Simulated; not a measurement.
**Li3Au (111): surface energy and levels**

This session takes Li3Au and sets out to relax the bulk, then cut the (111) surface, relax it and get its surface energy and levels.

Computed with an electronic-structure code (DFT PBEsol, scalar-relativistic, plane waves, PAW, unless a step's input says otherwise).

## (1) Starting point

Symmetry: Fm-3m, No. 225, cubic system. Conventional cell: a = 6.302 Å, b = 6.302 Å, c = 6.302 Å, α = 90.00°, β = 90.00°, γ = 90.00°. Around Li (site symmetry -43m) lie 4 Li at 2.73 Å and 4 Au at 2.73 Å. Li (site symmetry m-3m) has 8 Li at 2.73 Å as nearest neighbours. Au (site symmetry m-3m) is surrounded by 8 Li at 2.73 Å.

Coordinates:

```cif
data_structure
_symmetry_space_group_name_H-M 'P 1'
_symmetry_Int_Tables_number 1
_cell_length_a 4.4562
_cell_length_b 4.4562
_cell_length_c 4.4562
_cell_angle_alpha 60.000
_cell_angle_beta 60.000
_cell_angle_gamma 60.000
_cell_volume 62.57
loop_
_atom_site_label
_atom_site_type_symbol
_atom_site_fract_x
_atom_site_fract_y
_atom_site_fract_z
_atom_site_occupancy
Li1 Li 0.25000 0.25000 0.25000 1
Li2 Li 0.75000 0.75000 0.75000 1
Li3 Li 0.50000 0.50000 0.50000 1
Au1 Au 0.00000 0.00000 0.00000 1
```

Source of the structure: the Crystallography Open Database.

## (2) Probe: one point at the start

File input.yaml:

```yaml
crystal:
  lattice:
    - [0.0, 3.1509999345, 3.1509999345]
    - [3.1509999345, 0.0, 3.1509999345]
    - [3.1509999345, 3.1509999345, 0.0]
  atoms:
    - { symbol: Li, position: [0.25, 0.25, 0.25] }
    - { symbol: Li, position: [0.75, 0.75, 0.75] }
    - { symbol: Li, position: [0.5, 0.5, 0.5] }
    - { symbol: Au, position: [0.0, 0.0, 0.0] }
basis:
  ecutwfc: 420
kpoints:
  mp_grid: { grid: [6, 6, 6] }
hamiltonian:
  xc: pbesol
scf:
  occupations: { method: gaussian, width: 0.1 }
output:
  forces: true
  stress: true
  eigenvalues: true
```

The run is started by

```sh
$ dft run input.yaml --threads 2 --pin off --max-ram 5632MiB --backend cpu --events-out ev --progress --plain --runs-dir out
```

Output, cut to the lines that bear on the results:

```text
Warning: RAYON_NUM_THREADS=2 ignored (pool sized by the plan → 2); use --threads N
[...]
Pseudopotentials: kind: paw
Pseudopotential: Li, paw, valence charge 3, recommended cutoff 420 eV (normal), Li.paw
Pseudopotential: Au, paw, valence charge 19, recommended cutoff 420 eV (normal), Au.paw
Functional definition: PBEsol
[...]
Crystal: 4 atoms, lattice volume = 62.571 Å³
Basis set: ecut = 420 eV, 1243 PW (Γ), exchange–correlation on 60×60×60 points (8 copies of the dense FFT grid, shifted against one another)
Bands: 18, of which v1, the nominal top of the filled ones, is band 14 counted from 1 (13 counted from 0)
Symmetry: 48 space group operations
Space group: Fm-3m (ITA 225), of the structure as read, at distance tolerance 4.0e-5 Å
[...]
E sigma→0 (E₀):  -13617.512457 eV
Entropy (-TS):   -0.018701 eV (-4.675 meV/atom)
Fermi energy:    7.029698 eV
[...]
--- Forces (eV/Å), atoms counted from 1 ---
  atom   1  Li     0.00000000    -0.00000000     0.00000000
  atom   2  Li    -0.00000000     0.00000000    -0.00000000
  atom   3  Li     0.00000000     0.00000000     0.00000000
  atom   4  Au    -0.00000000     0.00000000     0.00000000
[...]
--- Stress (GPa, compression-positive) ---
       -1.349758      -0.000000       0.000000
        0.000000      -1.349758       0.000000
       -0.000000       0.000000      -1.349758
  P = ⅓ Tr σ = -1.3498 GPa (-13.498 kbar)
--- Band table (eV; the first three rows and the last of 16) ---
  k-point 0: bands = ["-98.7408", "-50.1073", "-50.1073", "-50.1073", "-38.8314", "-38.2511", "-38.2374", "0.9752", "2.4864", "2.4864", "2.4864", "2.8569", "2.8569", "10.9288", "10.9288", "10.9288", "12.7659", "12.7659"]
[...]
```

Run time: 0.79 s. Hardware: 2 threads of Arm Neoverse V1, shared host; peak memory 0.3 GiB.

Read-out: pressure -1.3 GPa, largest force 0.00 eV/Å, gap on this mesh none (metal). The gap decides the next run's mesh: 12×12×12 points.

## (3) Full relaxation

input.yaml: that of step 2 with these lines changed.

```diff
@@ -13,3 +13,3 @@
 kpoints:
-  mp_grid: { grid: [6, 6, 6] }
+  mp_grid: { grid: [12, 12, 12] }
 hamiltonian:
@@ -22 +22,6 @@
   eigenvalues: true
+relax:
+  adjacent_minimum: "off"
+  f_tol: 0.005
+  max_steps: 80
+  cell: { stress_tol: 0.05 }
```

The run is started by

```sh
$ dft run input.yaml --threads 2 --pin off --max-ram 5632MiB --backend cpu --events-out ev --progress --plain --runs-dir out
```

Output:

```text
Warning: RAYON_NUM_THREADS=2 ignored (pool sized by the plan → 2); use --threads N
Engine: dft, aarch64-unknown-linux-gnu
Pseudopotentials: kind: paw
Pseudopotential: Li, paw, valence charge 3, recommended cutoff 420 eV (normal), Li.paw
Pseudopotential: Au, paw, valence charge 19, recommended cutoff 420 eV (normal), Au.paw
Functional definition: PBEsol
  exchange = pbesol_x
  correlation = pbesol_c
Crystal: 4 atoms, lattice volume = 62.571 Å³
Basis set: ecut = 420 eV, 1243 PW (Γ), exchange–correlation on 60×60×60 points (8 copies of the dense FFT grid, shifted against one another)
Bands: 18, of which v1, the nominal top of the filled ones, is band 14 counted from 1 (13 counted from 0)
Symmetry: 48 space group operations
Space group: Fm-3m (ITA 225), of the structure as read, at distance tolerance 4.0e-5 Å
k-points: 72 of 1728
Non-local potential: Li, projectors of the file, l = 0: 3, l = 1: 2, l = 2: 1
Non-local potential: Au, projectors of the file, l = 0: 3, l = 1: 2, l = 2: 2, l = 3: 1
PAW form: soft (Blöchl's): semilocal exchange-correlation on the pseudo side does not see the compensation charge
PAW frozen core: Au, regenerated for the run's functional, and the local potential with it (the file was generated under x = pbe(κ = 0.804, μ = 0.2195149727645171), c = pbe(β = 0.06672455060314922))
PAW one-centre angular grid: Li, 110 points (default); XC on 64 Gauss nodes
PAW one-centre angular grid: Au, 590 points (default); XC on 64 Gauss nodes
Initial density: superposition of atomic densities (neutral atoms: chi_scale 0, normalization atom), corrected by the library's trained network
Initial wavefunctions: pseudopotential atomic-orbital guess
Functional: x = pbesol(κ = 0.804, μ = 0.12345679012345678), c = pbesol(β = 0.046)
SCF iter   1: F=—  HF=-13617.559133 eV  |F-HF|=—  |Δ(HF+E_count)|=         —  Δρ=3.46e-3  dr2=5.85e-3  ethr=1.77e-3  ⟨swp⟩=3.5  Hψ=5243  notcnv=0
preconditioner: auto → Kerker (q_TF=auto, 2.386 Å⁻¹)  [metal: Δε(μ)=0.045 eV  Ē_g=7.319 eV  σ=0.100 eV  W_gap=0.25  n_scr=14 (ndim 8)  ℏωp=17.6 eV  f_vac=0.000  D(μ)=1.33/eV (n_scr^D=8)]
SCF iter   2: F=—  HF=-13617.556498 eV  |F-HF|=—  |Δ(HF+E_count)|=   2.63e-3  Δρ=1.33e-3  dr2=5.33e-4  ethr=2.09e-5  ⟨swp⟩=2.7  Hψ=2589  notcnv=0
SCF iter   3: F=—  HF=-13617.556002 eV  |F-HF|=—  |Δ(HF+E_count)|=   4.96e-4  Δρ=4.06e-4  dr2=1.00e-4  ethr=1.90e-6  ⟨swp⟩=2.0  Hψ=1803  notcnv=0
SCF iter   4: F=—  HF=-13617.555973 eV  |F-HF|=—  |Δ(HF+E_count)|=   2.90e-5  Δρ=1.41e-4  dr2=2.69e-5  ethr=3.57e-7  ⟨swp⟩=2.0  Hψ=1998  notcnv=0
SCF iter   5: F=—  HF=-13617.555941 eV  |F-HF|=—  |Δ(HF+E_count)|=   3.28e-5  Δρ=3.79e-5  dr2=1.27e-6  ethr=9.62e-8  ⟨swp⟩=2.0  Hψ=1460  notcnv=0
SCF iter   6: F=-13617.555940 eV  HF=-13617.555940 eV  |F-HF|=1.83e-8  |Δ(HF+E_count)|=   3.50e-7  Δρ=7.91e-6  dr2=5.34e-8  ethr=3.57e-10  ⟨swp⟩=3.7  Hψ=5315  notcnv=0
SCF 1 converged in 6 iterations: F = -13617.555940 eV  dr2 = 5.34e-8
relax step   1: F+E_penalty+E_count = -13617.55594034 eV  Δ(F+E_penalty+E_count) = +0.000e0 eV  max|allowed force component| = 2.429e-17 eV/Å  Δτ_max = 0.0000 Å  P = -1.367 GPa  Ω = 62.571 Å³  (6 SCF iters, dr2 threshold 1.00e-7 eV, accepted)
Crystal: 4 atoms, lattice volume = 59.769 Å³
Basis set: ecut = 420 eV, 1211 PW (Γ), exchange–correlation on 60×60×60 points (8 copies of the dense FFT grid, shifted against one another)
Initial density: handed on by an earlier stage of this run
Initial wavefunctions: those handed on with the density
iter 1 solved again at ethr=1.33e-4 eV; its pass at ethr=3.10e-3 eV (dr2=3.74e-2 eV) is discarded
SCF iter   1: F=—  HF=-13617.577567 eV  |F-HF|=—  |Δ(HF+E_count)|=         —  Δρ=5.59e-3  dr2=3.81e-2  ethr=1.33e-4  ⟨swp⟩=1.0  Hψ=6893  notcnv=0
preconditioner: auto → Kerker (q_TF=auto, 2.404 Å⁻¹)  [metal: Δε(μ)=0.016 eV  Ē_g=7.447 eV  σ=0.100 eV  W_gap=0.09  n_scr=14 (ndim 8)  ℏωp=18.0 eV  f_vac=0.000  D(μ)=1.19/eV (n_scr^D=8)]
SCF iter   2: F=—  HF=-13617.568671 eV  |F-HF|=—  |Δ(HF+E_count)|=   8.90e-3  Δρ=2.24e-3  dr2=5.15e-3  ethr=1.33e-4  ⟨swp⟩=2.1  Hψ=1573  notcnv=0
SCF iter   3: F=—  HF=-13617.567238 eV  |F-HF|=—  |Δ(HF+E_count)|=   1.43e-3  Δρ=9.70e-4  dr2=7.27e-4  ethr=1.84e-5  ⟨swp⟩=2.3  Hψ=1631  notcnv=0
SCF iter   4: F=—  HF=-13617.566988 eV  |F-HF|=—  |Δ(HF+E_count)|=   2.50e-4  Δρ=1.85e-4  dr2=2.38e-5  ethr=2.60e-6  ⟨swp⟩=2.0  Hψ=2235  notcnv=0
SCF iter   5: F=—  HF=-13617.566964 eV  |F-HF|=—  |Δ(HF+E_count)|=   2.41e-5  Δρ=4.43e-5  dr2=1.25e-6  ethr=8.51e-8  ⟨swp⟩=1.9  Hψ=1786  notcnv=0
SCF iter   6: F=-13617.566963 eV  HF=-13617.566964 eV  |F-HF|=2.87e-8  |Δ(HF+E_count)|=   7.76e-9  Δρ=1.01e-5  dr2=9.75e-8  ethr=1.43e-9  ⟨swp⟩=5.3  Hψ=5359  notcnv=0
SCF 2 converged in 6 iterations: F = -13617.566963 eV  dr2 = 9.75e-8
relax step   2: F+E_penalty+E_count = -13617.56696348 eV  Δ(F+E_penalty+E_count) = -1.102e-2 eV  max|allowed force component| = 1.156e-16 eV/Å  Δτ_max = 0.0000 Å  P = +0.200 GPa  Ω = 59.769 Å³  energy of the carried Pulay correction = +2.725e-4 eV  (6 SCF iters, dr2 threshold 4.00e-7 eV, accepted)
Crystal: 4 atoms, lattice volume = 60.113 Å³
iter 1 solved again at ethr=1.63e-6 eV; its pass at ethr=3.10e-3 eV (dr2=4.56e-4 eV) is discarded
SCF iter   1: F=—  HF=-13617.567318 eV  |F-HF|=—  |Δ(HF+E_count)|=         —  Δρ=6.99e-4  dr2=6.02e-4  ethr=1.63e-6  ⟨swp⟩=2.0  Hψ=5962  notcnv=0
preconditioner: auto → Kerker (q_TF=auto, 2.402 Å⁻¹)  [metal: Δε(μ)=0.019 eV  Ē_g=7.552 eV  σ=0.100 eV  W_gap=0.11  n_scr=14 (ndim 8)  ℏωp=17.9 eV  f_vac=0.000  D(μ)=1.25/eV (n_scr^D=8)]
SCF iter   2: F=—  HF=-13617.567180 eV  |F-HF|=—  |Δ(HF+E_count)|=   1.39e-4  Δρ=2.88e-4  dr2=8.79e-5  ethr=1.63e-6  ⟨swp⟩=2.0  Hψ=1588  notcnv=0
SCF iter   3: F=—  HF=-13617.567134 eV  |F-HF|=—  |Δ(HF+E_count)|=   4.60e-5  Δρ=1.21e-4  dr2=1.14e-5  ethr=3.14e-7  ⟨swp⟩=2.2  Hψ=1604  notcnv=0
SCF iter   4: F=—  HF=-13617.567130 eV  |F-HF|=—  |Δ(HF+E_count)|=   3.82e-6  Δρ=2.37e-5  dr2=3.68e-7  ethr=4.08e-8  ⟨swp⟩=2.0  Hψ=2241  notcnv=0
SCF iter   5: F=-13617.567130 eV  HF=-13617.567130 eV  |F-HF|=5.05e-9  |Δ(HF+E_count)|=   5.60e-8  Δρ=5.70e-6  dr2=1.93e-8  ethr=3.58e-10  ⟨swp⟩=4.8  Hψ=4839  notcnv=0
SCF 3 converged in 5 iterations: F = -13617.567130 eV  dr2 = 1.93e-8
relax step   3: F+E_penalty+E_count = -13617.56712988 eV  Δ(F+E_penalty+E_count) = -1.664e-4 eV  max|allowed force component| = 2.544e-17 eV/Å  Δτ_max = 0.0000 Å  P = -0.013 GPa  Ω = 60.113 Å³  energy of the carried Pulay correction = +2.384e-4 eV  (5 SCF iters, dr2 threshold 1.00e-7 eV, accepted)
Initial wavefunctions: pseudopotential atomic-orbital guess (no wavefunctions were taken with the density)
iter 1 solved again at ethr=3.31e-8 eV; its pass at ethr=3.10e-3 eV (dr2=9.28e-6 eV) is discarded
SCF iter   1: F=—  HF=-13617.566895 eV  |F-HF|=—  |Δ(HF+E_count)|=         —  Δρ=4.90e-5  dr2=2.81e-7  ethr=3.31e-8  ⟨swp⟩=3.0  Hψ=8763  notcnv=0
preconditioner: auto → Kerker (q_TF=auto, 2.402 Å⁻¹)  [metal: Δε(μ)=0.017 eV  Ē_g=7.537 eV  σ=0.100 eV  W_gap=0.09  n_scr=14 (ndim 8)  ℏωp=17.9 eV  f_vac=0.000  D(μ)=1.24/eV (n_scr^D=8)]
SCF iter   2: F=—  HF=-13617.566876 eV  |F-HF|=—  |Δ(HF+E_count)|=   1.89e-5  Δρ=2.46e-5  dr2=6.59e-8  ethr=1.00e-9  ⟨swp⟩=2.0  Hψ=2285  notcnv=0
SCF iter   3: F=—  HF=-13617.566876 eV  |F-HF|=—  |Δ(HF+E_count)|=   4.33e-8  Δρ=4.51e-6  dr2=4.50e-9  ethr=2.35e-10  ⟨swp⟩=3.0  Hψ=2301  notcnv=0
SCF iter   4: F=—  HF=-13617.566876 eV  |F-HF|=—  |Δ(HF+E_count)|=   1.36e-9  Δρ=8.52e-7  dr2=8.38e-10  ethr=1.61e-11  ⟨swp⟩=3.0  Hψ=2303  notcnv=0
SCF iter   5: F=—  HF=-13617.566876 eV  |F-HF|=—  |Δ(HF+E_count)|=  2.46e-10  Δρ=2.38e-7  dr2=4.91e-11  ethr=2.99e-12  ⟨swp⟩=2.1  Hψ=1737  notcnv=0
SCF iter   6: F=-13617.566876 eV  HF=-13617.566876 eV  |F-HF|=3.64e-12  |Δ(HF+E_count)|=  7.28e-12  Δρ=5.86e-8  dr2=3.38e-12  ethr=1.00e-12  ⟨swp⟩=4.0  Hψ=3995  notcnv=0
SCF 4 converged in 6 iterations: F = -13617.566876 eV  dr2 = 3.38e-12
relax step   4: F+E_penalty+E_count = -13617.56687633 eV  Δ(F+E_penalty+E_count) = +2.536e-4 eV  max|allowed force component| = 3.007e-17 eV/Å  Δτ_max = 0.0000 Å  P = -0.011 GPa  Ω = 60.113 Å³  stress off target by 1.12e-2 GPa  SCF on the basis re-selected at this cell (its energy is not comparable with the rows above)  (6 SCF iters)
basis re-selected at this cell: Δ(F+E_penalty+E_count) = +2.536e-4 eV, ΔP = +0.002 GPa vs the last step (what re-selecting the basis moved, of the pressure what is left beyond the Pulay correction that the steps carried, after the strain that the cell walked since its last selection, with what the two solves' SCF thresholds leave and, on support functions, any second-order correction that the steps lacked; it is no measure of the basis error at this ecutwfc). This SCF's stress stands 1.12e-2 GPa from its target on what of the cell is left free (relax.cell.stress_tol is 5.00e-2 GPa) and its largest allowed force component is 3.01e-17 eV/Å (relax.f_tol is 5.00e-3 eV/Å): within both
SCF converged after 6 iterations
Free energy (F): -13617.566876 eV
Harris-Foulkes:  -13617.566876 eV  (|F-HF|=3.64e-12)
Internal energy: -13617.560665 eV  (E = F + TS)
E sigma→0 (E₀):  -13617.563771 eV
Entropy (-TS):   -0.006211 eV (-1.553 meV/atom)
Fermi energy:    7.359105 eV
--- Per-component energies (eV) ---
  E_band       = -674.572759
  E_kinetic    = 671.901894
  E_local      = -3215.474183  (includes V_loc(G=0)·N_el)
  E_nonlocal   = -24.255252
  E_hartree    = 1303.937418
  E_xc         = -258.819144
  E_vxc        = -316.402554  (∫ρ·V_xc dr)
  E_paw        = -9623.793456  (= ΣΔE_a)
  E_vpaw       = -398.218973  (= ΣTr[D̂ρ^β])
  E_aug_tail   = 0.001432  (compensation charges beyond the density's cutoff)
  E_ewald      = -2471.368854
  E_core_change = 0.309479  (= ΣΔE_core)
  E_smearing   = -0.006211  (= −TS)
  E_closure    = 0.000000  (closes the sum)
  Σ components = -13617.566876   (vs F -13617.566876, Δ=0.00e0)
--- Forces (eV/Å), atoms counted from 1 ---
  atom   1  Li     0.00000000     0.00000000    -0.00000000
  atom   2  Li    -0.00000000    -0.00000000     0.00000000
  atom   3  Li     0.00000000    -0.00000000    -0.00000000
  atom   4  Au    -0.00000000     0.00000000     0.00000000
  max |Σ_I F_I| component: 9.25e-18 eV/Å
--- Stress (GPa, compression-positive) ---
       -0.011167       0.000000       0.000000
        0.000000      -0.011167       0.000000
        0.000000       0.000000      -0.011167
  P = ⅓ Tr σ = -0.0112 GPa (-0.112 kbar)
--- Band table (eV; the first three rows and the last of 72) ---
  k-point 0: bands = ["-98.4244", "-49.7898", "-49.7898", "-49.7898", "-38.3612", "-37.7832", "-37.7673", "1.2471", "2.7743", "2.7743", "2.7743", "3.1699", "3.1699", "11.4088", "11.4088", "11.4088", "13.3371", "13.3371"]
  k-point 1: bands = ["-98.4244", "-49.7898", "-49.7898", "-49.7898", "-38.3611", "-37.7829", "-37.7676", "1.3103", "2.7801", "2.7894", "2.7894", "3.1620", "3.1620", "10.6027", "11.2973", "11.2973", "13.4808", "13.4808"]
  k-point 2: bands = ["-98.4244", "-49.7899", "-49.7898", "-49.7898", "-38.3608", "-37.7822", "-37.7685", "1.4929", "2.8047", "2.8239", "2.8239", "3.1492", "3.1492", "9.2426", "11.0608", "11.0608", "13.2773", "13.2773"]
  k-point 71: bands = ["-98.4244", "-49.7902", "-49.7902", "-49.7900", "-38.3588", "-37.7759", "-37.7759", "2.7646", "2.9689", "2.9886", "2.9886", "3.2829", "3.9304", "6.6928", "6.6928", "7.3989", "13.1738", "15.1395"]
--- Relaxed structure (3 steps of the walk, 3 accepted, 1 SCFs on fresh bases) ---
  F+E_penalty+E_count = -13617.56687633 eV   max|allowed force component| = 3.007e-17 eV/Å   (the final SCF, on the basis selected at the relaxed cell)
  cell:  # Å, volume = 60.1133 Å³
    - [-4.585834829606032e-34, 3.109186702231293, 3.109186702231293]
    - [3.109186702231293, -5.095372032895593e-35, 3.109186702231293]
    - [3.109186702231293, 3.109186702231293, 9.171669659212062e-34]
  atoms:
    - { symbol: Li, position: [0.25, 0.25, 0.25] }
    - { symbol: Li, position: [0.75, 0.75, 0.75] }
    - { symbol: Li, position: [0.5, 0.5, 0.5] }
    - { symbol: Au, position: [-3.1617105455985696e-34, 3.895483655671411e-34, 8.207196526709518e-35] }
```

It took 10 s on 2 threads of Arm Neoverse V1, shared host; peak memory 0.38 GiB.

Step by step:

| step | energy from step 1 (eV/cell) | largest force component (eV/Å) | pressure (GPa) | volume (Å³) |
| --- | --- | --- | --- | --- |
| 1 | 0.0000 | 0.0000 | -1.37 | 62.57 |
| 2 | -0.0110 | 0.0000 | 0.20 | 59.77 |
| 3 | -0.0112 | 0.0000 | -0.01 | 60.11 |
| 4 | -0.0109 | 0.0000 | -0.01 | 60.11 |

Step 1 is the start. Step 4 repeats the geometry before it on a plane-wave basis chosen anew for that cell, so its energy need not be comparable with the rows above.

Lengths and angles in the start's conventional setting:

|  | before | after | change |
| --- | --- | --- | --- |
| a (Å) | 6.302 | 6.218 | -1.3 % |
| b (Å) | 6.302 | 6.218 | -1.3 % |
| c (Å) | 6.302 | 6.218 | -1.3 % |
| volume (Å³/atom) | 15.64 | 15.03 | -3.9 % |
| shortest distance (Å) | 2.729 | 2.693 | -1.3 % |
| space group (0.01 Å) | Fm-3m | Fm-3m | same |

Forces and stress were held to the start's 48 operations: a distortion of lower symmetry was not tested.

## (4) The bulk in the cell of the plane

File input.yaml:

```yaml
crystal:
  lattice:
    - [4.3970540022, 0.0, 0.0]
    - [-2.1985270011, 3.8079604678, 0.0]
    - [2.1985270011, 1.2693201559, 3.590179559]
  atoms:
    - { symbol: Li, position: [0.5, 0.75, 0.75] }
    - { symbol: Li, position: [0.5, 0.25, 0.25] }
    - { symbol: Li, position: [0.0, 0.5, 0.5] }
    - { symbol: Au, position: [0.0, 0.0, 0.0] }
basis:
  ecutwfc: 420
kpoints:
  mp_grid: { grid: [9, 9, 10] }
hamiltonian:
  xc: pbesol
scf:
  occupations: { method: gaussian, width: 0.1 }
output:
  forces: true
  stress: true
  eigenvalues: true
```

The run is started by

```sh
$ dft run input.yaml --threads 2 --pin off --max-ram 5632MiB --backend cpu --events-out ev --progress --plain --runs-dir out
```

Output, cut to the lines that bear on the results:

```text
[...]
SCF converged after 6 iterations
Free energy (F): -13617.566022 eV
[...]
E sigma→0 (E₀):  -13617.562536 eV
Entropy (-TS):   -0.006972 eV (-1.743 meV/atom)
Fermi energy:    7.351057 eV
[...]
--- Forces (eV/Å), atoms counted from 1 ---
  atom   1  Li    -0.00021898    -0.00012643    -0.00042991
  atom   2  Li     0.00021898     0.00012643     0.00042991
  atom   3  Li     0.00000000     0.00000000     0.00000000
[...]
--- Stress (GPa, compression-positive) ---
       -0.003615      -0.058819      -0.080288
       -0.058819       0.064303      -0.046354
       -0.080288      -0.046354      -0.019706
  P = ⅓ Tr σ = 0.0137 GPa (0.137 kbar)
--- Band table (eV; the first three rows and the last of 230) ---
  k-point 0: bands = ["-98.4233", "-49.7900", "-49.7888", "-49.7870", "-38.3615", "-37.7842", "-37.7683", "1.2474", "2.7736", "2.7757", "2.7768", "3.1696", "3.1723", "11.4075", "11.4079", "11.4114", "13.3354", "13.3381"]
[...]
```

It took 6.5 s on 2 threads of Arm Neoverse V1, shared host; peak memory 0.47 GiB.

Bulk reference and slab share their plane, in-plane mesh and smearing. Its energy with the smearing taken to zero: -3404.3906 eV/atom.

## (5) The (111) slab

Miller indices refer to the conventional cell of the relaxed bulk, Fm-3m (No. 225): a = 6.218 Å, b = 6.218 Å, c = 6.218 Å, α = 90.00°, β = 90.00°, γ = 90.00°.

The slab is a (111) slab, 9.9 Å thick as cut, with 15 Å of vacuum; its outer planes are Au (top) and Li (bottom).

The slab as cut. Layers, bottom to top:

```
plane  atoms per cell  height over the lowest (Å)
    1              Li                        0.00
    2              Li                        0.90
    3              Li                        1.80
    4              Au                        2.69
    5              Li                        3.59
    6              Li                        4.49
    7              Li                        5.39
    8              Au                        6.28
    9              Li                        7.18
   10              Li                        8.08
   11              Li                        8.98
   12              Au                        9.87
```

(Continued in part 2 of 3.)
